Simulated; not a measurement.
# AlBr (singlet): PBE, BLYP, r2SCAN, B97M-V, PBE0, B3LYP, wB97M-V, B2PLYP over vertical spin and charge gaps, def2-QZVPP

Aim: run AlBr (singlet) with these functionals over vertical spin and charge gaps, and hold them against the top wave-function level at the same points.

Computed with an electronic-structure code, Gaussian basis. Level: def2-QZVPP, all electrons in the functionals, frozen cores in the correlation of double hybrids and RPA.

Plan: PBE, BLYP, r2SCAN, B97M-V, PBE0, B3LYP, wB97M-V, B2PLYP, at charge 0, singlet; charge 0, triplet; charge 1, doublet.

6 further runs of the same task are left out: 6 set aside as unsound or not needed.

### 1 The geometry

The geometry is a PBE0/def2-TZVP stationary point (not a proven minimum). No spin-orbit coupling is included. The filled d shell of Br may be among the frozen orbitals whatever the setting's name suggests; the logs give the count.

2 atoms, charge 0, spin multiplicity 1.

Atoms are counted from 1 here; the program's logs count them from 0.

Bond lengths: Al1–Br2 2.319 Å.

Coordinates:

```xyz
2

Al    0.00000    0.00000    0.00000
Br    0.00000    0.00000    2.31870
```

No dispersion term is added; B97M-V, wB97M-V hold VV10 nonlocal correlation. B3LYP takes the VWN-RPA correlation.

The geometry shown and the zero of energy belong to the point charge 0, singlet. The yardstick, RCCSD(T), and other wave-function levels (R restricted, U unrestricted, valence and pair active spaces) come from earlier runs.

### 2 PBE, charge 0, singlet

File in.yaml:

```yaml
crystal:
  periodic: [false, false, false]
  atoms:
    - {symbol: Al, position_ang: [0.000000, 0.000000, 0.000000]}
    - {symbol: Br, position_ang: [0.000000, 0.000000, 2.318700]}
basis:
  gaussian: {orbitals: "def2-QZVPP.json"}
hamiltonian: {xc: {name: PBE}}
output: {orbitals: {seedname: orbitals}}
```

On the command line:

```bash
> dft run in.yaml --threads 1 --pin off --events-out ev --progress --plain --max-ram 2393MiB
```

The program printed:

```text
Functional definition: PBE
  name "PBE"
  cite "Perdew, Burke & Ernzerhof, Phys. Rev. Lett. 77, 3865 (1996) doi:10.1103/PhysRevLett.77.3865"
  parent pbe
  parameter kappa = 0.804
  parameter beta = 0.06672455060314922
  exchange = pbe_x(kappa = kappa, mu = beta*pi^2/3)
  correlation = pbe_c(beta = beta)
819 factors; their error is unknown
mean field evaluation 1: about -76631.7071 eV, gradient 1.4e1 eV
mean field evaluation 2: about -76630.9499 eV, gradient 2.0e1 eV
mean field evaluation 4: about -76632.2554 eV, gradient 1.4e0 eV
mean field evaluation 8: about -76632.2496 eV, gradient 8.1e-3 eV
mean field -76632.24961864 eV, -2816.1832302806 hartree, gradient 3.3e-5 eV, S^2 0.000000; 0 other end points of the search recorded, 0 dependent functions left out
reference -76632.24964934 eV, -2816.1832314087 hartree; 24, 24 occupied and 135, 135 virtual orbitals, 819 factors
Total energy: -76632.24964934 eV, -2816.1832314087 hartree
```

Run time: 2.6 s. Hardware: 1 thread of Arm Neoverse V1, shared host.

### 3 PBE, charge 0, triplet

Changes to in.yaml since step 2:

```diff
@@ -7,2 +7,3 @@
   gaussian: {orbitals: "def2-QZVPP.json"}
+magnetization: {spin_polarized: true, initial_magnetization: 2}
 hamiltonian: {xc: {name: PBE}}
```

Launched as before.

The program printed:

```text
Functional definition: PBE
  name "PBE"
  cite "Perdew, Burke & Ernzerhof, Phys. Rev. Lett. 77, 3865 (1996) doi:10.1103/PhysRevLett.77.3865"
  parent pbe
  parameter kappa = 0.804
  parameter beta = 0.06672455060314922
  exchange = pbe_x(kappa = kappa, mu = beta*pi^2/3)
  correlation = pbe_c(beta = beta)
819 factors; their error is unknown
mean field evaluation 1: about -76628.9612 eV, gradient 1.0e1 eV
mean field evaluation 2: about -76628.3760 eV, gradient 1.3e1 eV
mean field evaluation 4: about -76629.5156 eV, gradient 1.0e0 eV
mean field evaluation 8: about -76629.5104 eV, gradient 2.0e-2 eV
mean field evaluation 16: about -76624.5379 eV, gradient 1.5e1 eV
mean field evaluation 32: about -76629.5104 eV, gradient 4.9e-2 eV
mean field -76629.51044968 eV, -2816.0825676782 hartree, gradient 1.3e-5 eV, S^2 2.002173; 7 other end points of the search recorded, 0 dependent functions left out
reference -76629.51048790 eV, -2816.0825690824 hartree; 25, 23 occupied and 134, 136 virtual orbitals, 819 factors
Total energy: -76629.51048790 eV, -2816.0825690824 hartree
```

It took 19 s on 1 thread of Arm Neoverse V1, shared host; peak memory 0.31 GiB.

From the report: ⟨S²⟩ of the determinant 2.002 (pure triplet: 2.00).

From charge 0, singlet: +63.2 kcal/mol.

### 4 PBE, charge 1, doublet

Changes to in.yaml since step 3:

```diff
@@ -7,3 +7,4 @@
   gaussian: {orbitals: "def2-QZVPP.json"}
-magnetization: {spin_polarized: true, initial_magnetization: 2}
+total_charge: 1
+magnetization: {spin_polarized: true, initial_magnetization: 1}
 hamiltonian: {xc: {name: PBE}}
```

Launched as before.

The program printed:

```text
Functional definition: PBE
  name "PBE"
  cite "Perdew, Burke & Ernzerhof, Phys. Rev. Lett. 77, 3865 (1996) doi:10.1103/PhysRevLett.77.3865"
  parent pbe
  parameter kappa = 0.804
  parameter beta = 0.06672455060314922
  exchange = pbe_x(kappa = kappa, mu = beta*pi^2/3)
  correlation = pbe_c(beta = beta)
819 factors; their error is unknown
mean field evaluation 1: about -76617.1092 eV, gradient 3.0e1 eV
mean field evaluation 2: about -76528.0161 eV, gradient 1.0e2 eV
mean field evaluation 4: about -76622.0868 eV, gradient 1.3e1 eV
mean field evaluation 8: about -76623.2516 eV, gradient 1.2e-1 eV
mean field evaluation 16: about -76623.2516 eV, gradient 2.1e-5 eV
mean field -76623.25159378 eV, -2815.8525589660 hartree, gradient 2.1e-5 eV, S^2 0.753092; 3 other end points of the search recorded, 0 dependent functions left out
reference -76623.25162876 eV, -2815.8525602516 hartree; 24, 23 occupied and 135, 136 virtual orbitals, 819 factors
Total energy: -76623.25162876 eV, -2815.8525602516 hartree
```

It took 11 s on 1 thread of Arm Neoverse V1, shared host; peak memory 0.29 GiB.

From the report: ⟨S²⟩ of the determinant 0.753 (pure doublet: 0.75).

From charge 0, singlet: +207.5 kcal/mol.

### 5 BLYP, charge 0, singlet

File in.yaml:

```yaml
crystal:
  periodic: [false, false, false]
  atoms:
    - {symbol: Al, position_ang: [0.000000, 0.000000, 0.000000]}
    - {symbol: Br, position_ang: [0.000000, 0.000000, 2.318700]}
basis:
  gaussian: {orbitals: "def2-QZVPP.json"}
hamiltonian: {xc: {name: BLYP}}
```

Launched as before.

The program printed:

```text
Functional definition: BLYP
  name "BLYP"
  cite "Becke, Phys. Rev. A 38, 3098 (1988) doi:10.1103/PhysRevA.38.3098"
  cite "Lee, Yang & Parr, Phys. Rev. B 37, 785 (1988) doi:10.1103/PhysRevB.37.785"
  parameter beta = 0.0042
  parameter a = 0.04918
  parameter b = 0.132
  parameter c = 0.2533
  parameter d = 0.349
  exchange = b88_x(beta = beta)
  correlation = lyp_c(a = a, b = b, c = c, d = d)
819 factors; their error is unknown
mean field evaluation 1: about -76646.8760 eV, gradient 1.5e1 eV
mean field evaluation 2: about -76645.8516 eV, gradient 2.3e1 eV
mean field evaluation 4: about -76647.4862 eV, gradient 1.4e0 eV
mean field evaluation 8: about -76647.4809 eV, gradient 8.5e-3 eV
mean field -76647.48091177 eV, -2816.7429699790 hartree, gradient 5.0e-5 eV, S^2 0.000000; 0 other end points of the search recorded, 0 dependent functions left out
reference -76647.48115489 eV, -2816.7429789134 hartree; 24, 24 occupied and 135, 135 virtual orbitals, 819 factors
Total energy: -76647.48115489 eV, -2816.7429789134 hartree
```

Wall time 3.1 s (1 thread of Arm Neoverse V1, shared host).

### 6 BLYP, charge 0, triplet

Changes to in.yaml since step 5:

```diff
@@ -7,2 +7,3 @@
   gaussian: {orbitals: "def2-QZVPP.json"}
+magnetization: {spin_polarized: true, initial_magnetization: 2}
 hamiltonian: {xc: {name: BLYP}}
```

The command is unchanged.

The program printed, shortened:

```text
Functional definition: BLYP
  name "BLYP"
  cite "Becke, Phys. Rev. A 38, 3098 (1988) doi:10.1103/PhysRevA.38.3098"
  cite "Lee, Yang & Parr, Phys. Rev. B 37, 785 (1988) doi:10.1103/PhysRevB.37.785"
[...]
819 factors; their error is unknown
[...]
mean field -76644.53733375 eV, -2816.6347954820 hartree, gradient 1.4e-5 eV, S^2 2.001699; 4 other end points of the search recorded, 0 dependent functions left out
reference -76644.53758225 eV, -2816.6348046142 hartree; 25, 23 occupied and 134, 136 virtual orbitals, 819 factors
Total energy: -76644.53758225 eV, -2816.6348046142 hartree
```

Run time: 21 s. Hardware: 1 thread of Arm Neoverse V1, shared host; peak memory 0.33 GiB.

From the report: ⟨S²⟩ of the determinant 2.002 (pure triplet: 2.00).

From charge 0, singlet: +67.9 kcal/mol.

### 7 BLYP, charge 1, doublet

Changes to in.yaml since step 6:

```diff
@@ -7,3 +7,4 @@
   gaussian: {orbitals: "def2-QZVPP.json"}
-magnetization: {spin_polarized: true, initial_magnetization: 2}
+total_charge: 1
+magnetization: {spin_polarized: true, initial_magnetization: 1}
 hamiltonian: {xc: {name: BLYP}}
```

Launched as before.

The program printed:

```text
Functional definition: BLYP
  name "BLYP"
  cite "Becke, Phys. Rev. A 38, 3098 (1988) doi:10.1103/PhysRevA.38.3098"
  cite "Lee, Yang & Parr, Phys. Rev. B 37, 785 (1988) doi:10.1103/PhysRevB.37.785"
  parameter beta = 0.0042
  parameter a = 0.04918
  parameter b = 0.132
  parameter c = 0.2533
  parameter d = 0.349
  exchange = b88_x(beta = beta)
  correlation = lyp_c(a = a, b = b, c = c, d = d)
819 factors; their error is unknown
mean field evaluation 1: about -76632.1050 eV, gradient 3.1e1 eV
mean field evaluation 2: about -76519.3181 eV, gradient 1.1e2 eV
mean field evaluation 4: about -76637.1800 eV, gradient 1.4e1 eV
mean field evaluation 8: about -76638.5588 eV, gradient 6.4e-2 eV
mean field evaluation 16: about -76638.5499 eV, gradient 4.1e-5 eV
mean field -76638.54991075 eV, -2816.4147617452 hartree, gradient 4.1e-5 eV, S^2 0.752380; 3 other end points of the search recorded, 0 dependent functions left out
reference -76638.55016573 eV, -2816.4147711157 hartree; 24, 23 occupied and 135, 136 virtual orbitals, 819 factors
Total energy: -76638.55016573 eV, -2816.4147711157 hartree
```

Wall time 13 s (1 thread of Arm Neoverse V1, shared host); peak memory 0.29 GiB.

From the report: ⟨S²⟩ of the determinant 0.752 (pure doublet: 0.75).

From charge 0, singlet: +206.0 kcal/mol.

### 8 r2SCAN, charge 0, singlet

Changes to in.yaml since step 7:

```diff
@@ -7,4 +7,2 @@
   gaussian: {orbitals: "def2-QZVPP.json"}
-total_charge: 1
-magnetization: {spin_polarized: true, initial_magnetization: 1}
-hamiltonian: {xc: {name: BLYP}}
+hamiltonian: {xc: {name: r2SCAN}}
```

Same command.

The program printed:

```text
Functional definition: r2SCAN
  name "r2SCAN"
  cite "Furness, Kaplan, Ning, Perdew & Sun, J. Phys. Chem. Lett. 11, 8208 (2020) doi:10.1021/acs.jpclett.0c02405"
  cite "Furness, Kaplan, Ning, Perdew & Sun, J. Phys. Chem. Lett. 11, 9248 (2020) doi:10.1021/acs.jpclett.0c03077"
  parent r2scan
  parameter k0 = 0.174
  parameter k1 = 0.065
  parameter a1 = 4.9479
  exchange = r2scan_x(k0 = k0, k1 = k1, a1 = a1)
  correlation = r2scan_c
819 factors; their error is unknown
mean field evaluation 1: about -76644.6079 eV, gradient 1.3e1 eV
mean field evaluation 2: about -76644.1371 eV, gradient 1.9e1 eV
mean field evaluation 4: about -76645.0943 eV, gradient 1.0e0 eV
mean field evaluation 8: about -76645.0837 eV, gradient 1.2e-2 eV
mean field -76645.08373468 eV, -2816.6548753457 hartree, gradient 3.8e-5 eV, S^2 0.000000; 0 other end points of the search recorded, 0 dependent functions left out
reference -76645.08374413 eV, -2816.6548756929 hartree; 24, 24 occupied and 135, 135 virtual orbitals, 819 factors
Total energy: -76645.08374413 eV, -2816.6548756929 hartree
```

It took 5.5 s on 1 thread of Arm Neoverse V1, shared host.

### 9 r2SCAN, charge 0, triplet

Changes to in.yaml since step 8:

```diff
@@ -7,2 +7,3 @@
   gaussian: {orbitals: "def2-QZVPP.json"}
+magnetization: {spin_polarized: true, initial_magnetization: 2}
 hamiltonian: {xc: {name: r2SCAN}}
```

Same command.

The program printed:

```text
Functional definition: r2SCAN
  name "r2SCAN"
  cite "Furness, Kaplan, Ning, Perdew & Sun, J. Phys. Chem. Lett. 11, 8208 (2020) doi:10.1021/acs.jpclett.0c02405"
  cite "Furness, Kaplan, Ning, Perdew & Sun, J. Phys. Chem. Lett. 11, 9248 (2020) doi:10.1021/acs.jpclett.0c03077"
  parent r2scan
  parameter k0 = 0.174
  parameter k1 = 0.065
  parameter a1 = 4.9479
  exchange = r2scan_x(k0 = k0, k1 = k1, a1 = a1)
  correlation = r2scan_c
819 factors; their error is unknown
mean field evaluation 1: about -76642.0085 eV, gradient 9.1e0 eV
mean field evaluation 2: about -76641.8421 eV, gradient 1.1e1 eV
mean field evaluation 4: about -76642.5822 eV, gradient 8.4e-1 eV
mean field evaluation 8: about -76642.5724 eV, gradient 2.2e-2 eV
mean field evaluation 16: about -76642.4928 eV, gradient 2.8e0 eV
mean field -76642.57235605 eV, -2816.5625838835 hartree, gradient 6.2e-5 eV, S^2 2.003346; 1 other end points of the search recorded, 0 dependent functions left out
reference -76642.57237517 eV, -2816.5625845862 hartree; 25, 23 occupied and 134, 136 virtual orbitals, 819 factors
Total energy: -76642.57237517 eV, -2816.5625845862 hartree
```

It took 17 s on 1 thread of Arm Neoverse V1, shared host; peak memory 0.3 GiB.

From the report: ⟨S²⟩ of the determinant 2.003 (pure triplet: 2.00).

From charge 0, singlet: +57.9 kcal/mol.

### 10 r2SCAN, charge 1, doublet

Changes to in.yaml since step 9:

```diff
@@ -7,3 +7,4 @@
   gaussian: {orbitals: "def2-QZVPP.json"}
-magnetization: {spin_polarized: true, initial_magnetization: 2}
+total_charge: 1
+magnetization: {spin_polarized: true, initial_magnetization: 1}
 hamiltonian: {xc: {name: r2SCAN}}
```

Same command.

The program printed:

```text
Functional definition: r2SCAN
  name "r2SCAN"
  cite "Furness, Kaplan, Ning, Perdew & Sun, J. Phys. Chem. Lett. 11, 8208 (2020) doi:10.1021/acs.jpclett.0c02405"
  cite "Furness, Kaplan, Ning, Perdew & Sun, J. Phys. Chem. Lett. 11, 9248 (2020) doi:10.1021/acs.jpclett.0c03077"
  parent r2scan
  parameter k0 = 0.174
  parameter k1 = 0.065
  parameter a1 = 4.9479
  exchange = r2scan_x(k0 = k0, k1 = k1, a1 = a1)
  correlation = r2scan_c
819 factors; their error is unknown
mean field evaluation 1: about -76630.6714 eV, gradient 2.9e1 eV
mean field evaluation 2: about -76555.3664 eV, gradient 9.6e1 eV
mean field evaluation 4: about -76635.4927 eV, gradient 1.0e1 eV
mean field evaluation 8: about -76636.1670 eV, gradient 1.3e-1 eV
mean field evaluation 16: about -76636.1567 eV, gradient 4.5e-5 eV
mean field -76636.15666032 eV, -2816.3268114141 hartree, gradient 4.5e-5 eV, S^2 0.756300; 0 other end points of the search recorded, 0 dependent functions left out
reference -76636.15667286 eV, -2816.3268118750 hartree; 24, 23 occupied and 135, 136 virtual orbitals, 819 factors
Total energy: -76636.15667286 eV, -2816.3268118750 hartree
```

Run time: 13 s. Hardware: 1 thread of Arm Neoverse V1, shared host.

From the report: ⟨S²⟩ of the determinant 0.756 (pure doublet: 0.75).

From charge 0, singlet: +205.9 kcal/mol.

### 11 B97M-V, charge 0, singlet

Changes to in.yaml since step 10:

```diff
@@ -7,4 +7,2 @@
   gaussian: {orbitals: "def2-QZVPP.json"}
-total_charge: 1
-magnetization: {spin_polarized: true, initial_magnetization: 1}
-hamiltonian: {xc: {name: r2SCAN}}
+hamiltonian: {xc: {name: B97M-V}}
```

Same command.

The program printed, shortened:

```text
Functional definition: B97M-V
  name "B97M-V"
  cite "Mardirossian & Head-Gordon, J. Chem. Phys. 142, 074111 (2015) doi:10.1063/1.4907719"
  cite "Becke, J. Chem. Phys. 107, 8554 (1997) doi:10.1063/1.475007"
  cite "Vydrov & Van Voorhis, J. Chem. Phys. 133, 244103 (2010) doi:10.1063/1.3521275"
  # Of w^i u^j: cxij and so on, Table III.
[...]
  gx(w, u) = cx00 + cx01*u + cx02*u^2 + (cx10 + cx11*u)*w
  gss(w, u) = css00 + css02*u^2 + css10*w + (css32*w^3 + css42*w^4)*u^2
  gos(w, u) = cos00 + cos01*u + cos03*u^3 + cos10*w + cos32*w^3*u^2
[...]
      + integral(e_c_pw_mod_opposite_spin*gos(b97_w_opposite, b97_u_opposite)) + vv10(b, c)
819 factors; their error is unknown
[...]
mean field -76632.06250827 eV, -2816.1763541015 hartree, gradient 7.8e-5 eV, S^2 0.000000; 0 other end points of the search recorded, 0 dependent functions left out
reference -76632.06255337 eV, -2816.1763557589 hartree; 24, 24 occupied and 135, 135 virtual orbitals, 819 factors
Total energy: -76632.06255337 eV, -2816.1763557589 hartree
```

It took 10 s on 1 thread of Arm Neoverse V1, shared host.

### 12 B97M-V, charge 0, triplet

Changes to in.yaml since step 11:

```diff
@@ -7,2 +7,3 @@
   gaussian: {orbitals: "def2-QZVPP.json"}
+magnetization: {spin_polarized: true, initial_magnetization: 2}
 hamiltonian: {xc: {name: B97M-V}}
```

Same command.

The program printed, shortened:

```text
Functional definition: B97M-V
  name "B97M-V"
  cite "Mardirossian & Head-Gordon, J. Chem. Phys. 142, 074111 (2015) doi:10.1063/1.4907719"
  cite "Becke, J. Chem. Phys. 107, 8554 (1997) doi:10.1063/1.475007"
  cite "Vydrov & Van Voorhis, J. Chem. Phys. 133, 244103 (2010) doi:10.1063/1.3521275"
  # Of w^i u^j: cxij and so on, Table III.
[...]
  gx(w, u) = cx00 + cx01*u + cx02*u^2 + (cx10 + cx11*u)*w
  gss(w, u) = css00 + css02*u^2 + css10*w + (css32*w^3 + css42*w^4)*u^2
  gos(w, u) = cos00 + cos01*u + cos03*u^3 + cos10*w + cos32*w^3*u^2
[...]
      + integral(e_c_pw_mod_opposite_spin*gos(b97_w_opposite, b97_u_opposite)) + vv10(b, c)
819 factors; their error is unknown
[...]
mean field -76629.11411032 eV, -2816.0680024753 hartree, gradient 6.3e-5 eV, S^2 2.002714; 9 other end points of the search recorded, 0 dependent functions left out
reference -76629.11416563 eV, -2816.0680045079 hartree; 25, 23 occupied and 134, 136 virtual orbitals, 819 factors
Total energy: -76629.11416563 eV, -2816.0680045079 hartree
```

Wall time 94 s (1 thread of Arm Neoverse V1, shared host); peak memory 0.44 GiB.

From the report: ⟨S²⟩ of the determinant 2.003 (pure triplet: 2.00).

From charge 0, singlet: +68.0 kcal/mol.

### 13 B97M-V, charge 1, doublet

Changes to in.yaml since step 12:

```diff
@@ -7,3 +7,4 @@
   gaussian: {orbitals: "def2-QZVPP.json"}
-magnetization: {spin_polarized: true, initial_magnetization: 2}
+total_charge: 1
+magnetization: {spin_polarized: true, initial_magnetization: 1}
 hamiltonian: {xc: {name: B97M-V}}
```

The command is unchanged.

The program printed, shortened:

```text
Functional definition: B97M-V
  name "B97M-V"
  cite "Mardirossian & Head-Gordon, J. Chem. Phys. 142, 074111 (2015) doi:10.1063/1.4907719"
  cite "Becke, J. Chem. Phys. 107, 8554 (1997) doi:10.1063/1.475007"
  cite "Vydrov & Van Voorhis, J. Chem. Phys. 133, 244103 (2010) doi:10.1063/1.3521275"
  # Of w^i u^j: cxij and so on, Table III.
[...]
  gx(w, u) = cx00 + cx01*u + cx02*u^2 + (cx10 + cx11*u)*w
  gss(w, u) = css00 + css02*u^2 + css10*w + (css32*w^3 + css42*w^4)*u^2
  gos(w, u) = cos00 + cos01*u + cos03*u^3 + cos10*w + cos32*w^3*u^2
[...]
      + integral(e_c_pw_mod_opposite_spin*gos(b97_w_opposite, b97_u_opposite)) + vv10(b, c)
819 factors; their error is unknown
[...]
mean field -76623.00032930 eV, -2815.8433251668 hartree, gradient 6.4e-5 eV, S^2 0.753758; 3 other end points of the search recorded, 0 dependent functions left out
reference -76623.00038033 eV, -2815.8433270423 hartree; 24, 23 occupied and 135, 136 virtual orbitals, 819 factors
Total energy: -76623.00038033 eV, -2815.8433270423 hartree
```

Wall time 38 s (1 thread of Arm Neoverse V1, shared host); peak memory 0.39 GiB.

From the report: ⟨S²⟩ of the determinant 0.754 (pure doublet: 0.75).

From charge 0, singlet: +209.0 kcal/mol.

### 14 PBE0, charge 0, singlet

File in.yaml:

```yaml
crystal:
  periodic: [false, false, false]
  atoms:
    - {symbol: Al, position_ang: [0.000000, 0.000000, 0.000000]}
    - {symbol: Br, position_ang: [0.000000, 0.000000, 2.318700]}
basis:
  gaussian: {orbitals: "def2-QZVPP.json"}
hamiltonian: {xc: {name: PBE0}}
output: {orbitals: {seedname: orbitals}}
```

The command is unchanged.

The program printed:

```text
Functional definition: PBE0
  name "PBE0"
  cite "Adamo & Barone, J. Chem. Phys. 110, 6158 (1999) doi:10.1063/1.478522"
  cite "Perdew, Burke & Ernzerhof, Phys. Rev. Lett. 77, 3865 (1996) doi:10.1103/PhysRevLett.77.3865"
  parent pbe
  parameter a = 0.25
  parameter kappa = 0.804
  parameter beta = 0.06672455060314922
  exchange = (1 - a)*pbe_x(kappa = kappa, mu = beta*pi^2/3) + a*exact_x
  correlation = pbe_c(beta = beta)
952 factors; their error is unknown
mean field evaluation 1: about -76634.4473 eV, gradient 1.2e1 eV
mean field evaluation 2: about -76634.3351 eV, gradient 1.5e1 eV
mean field evaluation 4: about -76634.9570 eV, gradient 4.4e-1 eV
mean field evaluation 8: about -76635.1439 eV, gradient 8.2e-3 eV
mean field -76635.14390644 eV, -2816.2895933956 hartree, gradient 2.7e-5 eV, S^2 0.000000; 0 other end points of the search recorded, 0 dependent functions left out
reference -76635.14392929 eV, -2816.2895942353 hartree; 24, 24 occupied and 135, 135 virtual orbitals, 952 factors
Total energy: -76635.14392929 eV, -2816.2895942353 hartree
```

Wall time 3.8 s (1 thread of Arm Neoverse V1, shared host); peak memory 0.29 GiB.

### 15 PBE0, charge 0, triplet

Changes to in.yaml since step 14:

```diff
@@ -7,2 +7,3 @@
   gaussian: {orbitals: "def2-QZVPP.json"}
+magnetization: {spin_polarized: true, initial_magnetization: 2}
 hamiltonian: {xc: {name: PBE0}}
```

Same command.

The program printed:

```text
Functional definition: PBE0
  name "PBE0"
  cite "Adamo & Barone, J. Chem. Phys. 110, 6158 (1999) doi:10.1063/1.478522"
  cite "Perdew, Burke & Ernzerhof, Phys. Rev. Lett. 77, 3865 (1996) doi:10.1103/PhysRevLett.77.3865"
  parent pbe
  parameter a = 0.25
  parameter kappa = 0.804
  parameter beta = 0.06672455060314922
  exchange = (1 - a)*pbe_x(kappa = kappa, mu = beta*pi^2/3) + a*exact_x
  correlation = pbe_c(beta = beta)
952 factors; their error is unknown
mean field evaluation 1: about -76631.7520 eV, gradient 7.8e0 eV
mean field evaluation 2: about -76631.9282 eV, gradient 7.4e0 eV
mean field evaluation 4: about -76632.2662 eV, gradient 5.4e-1 eV
mean field evaluation 8: about -76632.4576 eV, gradient 2.2e-2 eV
mean field evaluation 16: about -76632.3740 eV, gradient 2.5e0 eV
mean field -76632.45755731 eV, -2816.1908718859 hartree, gradient 7.5e-5 eV, S^2 2.002595; 1 other end points of the search recorded, 0 dependent functions left out
reference -76632.45758647 eV, -2816.1908729572 hartree; 25, 23 occupied and 134, 136 virtual orbitals, 952 factors
Total energy: -76632.45758647 eV, -2816.1908729572 hartree
```

Run time: 11 s. Hardware: 1 thread of Arm Neoverse V1, shared host; peak memory 0.36 GiB.

From the report: ⟨S²⟩ of the determinant 2.003 (pure triplet: 2.00).

From charge 0, singlet: +61.9 kcal/mol.

(Continued in part 2 of 2.)
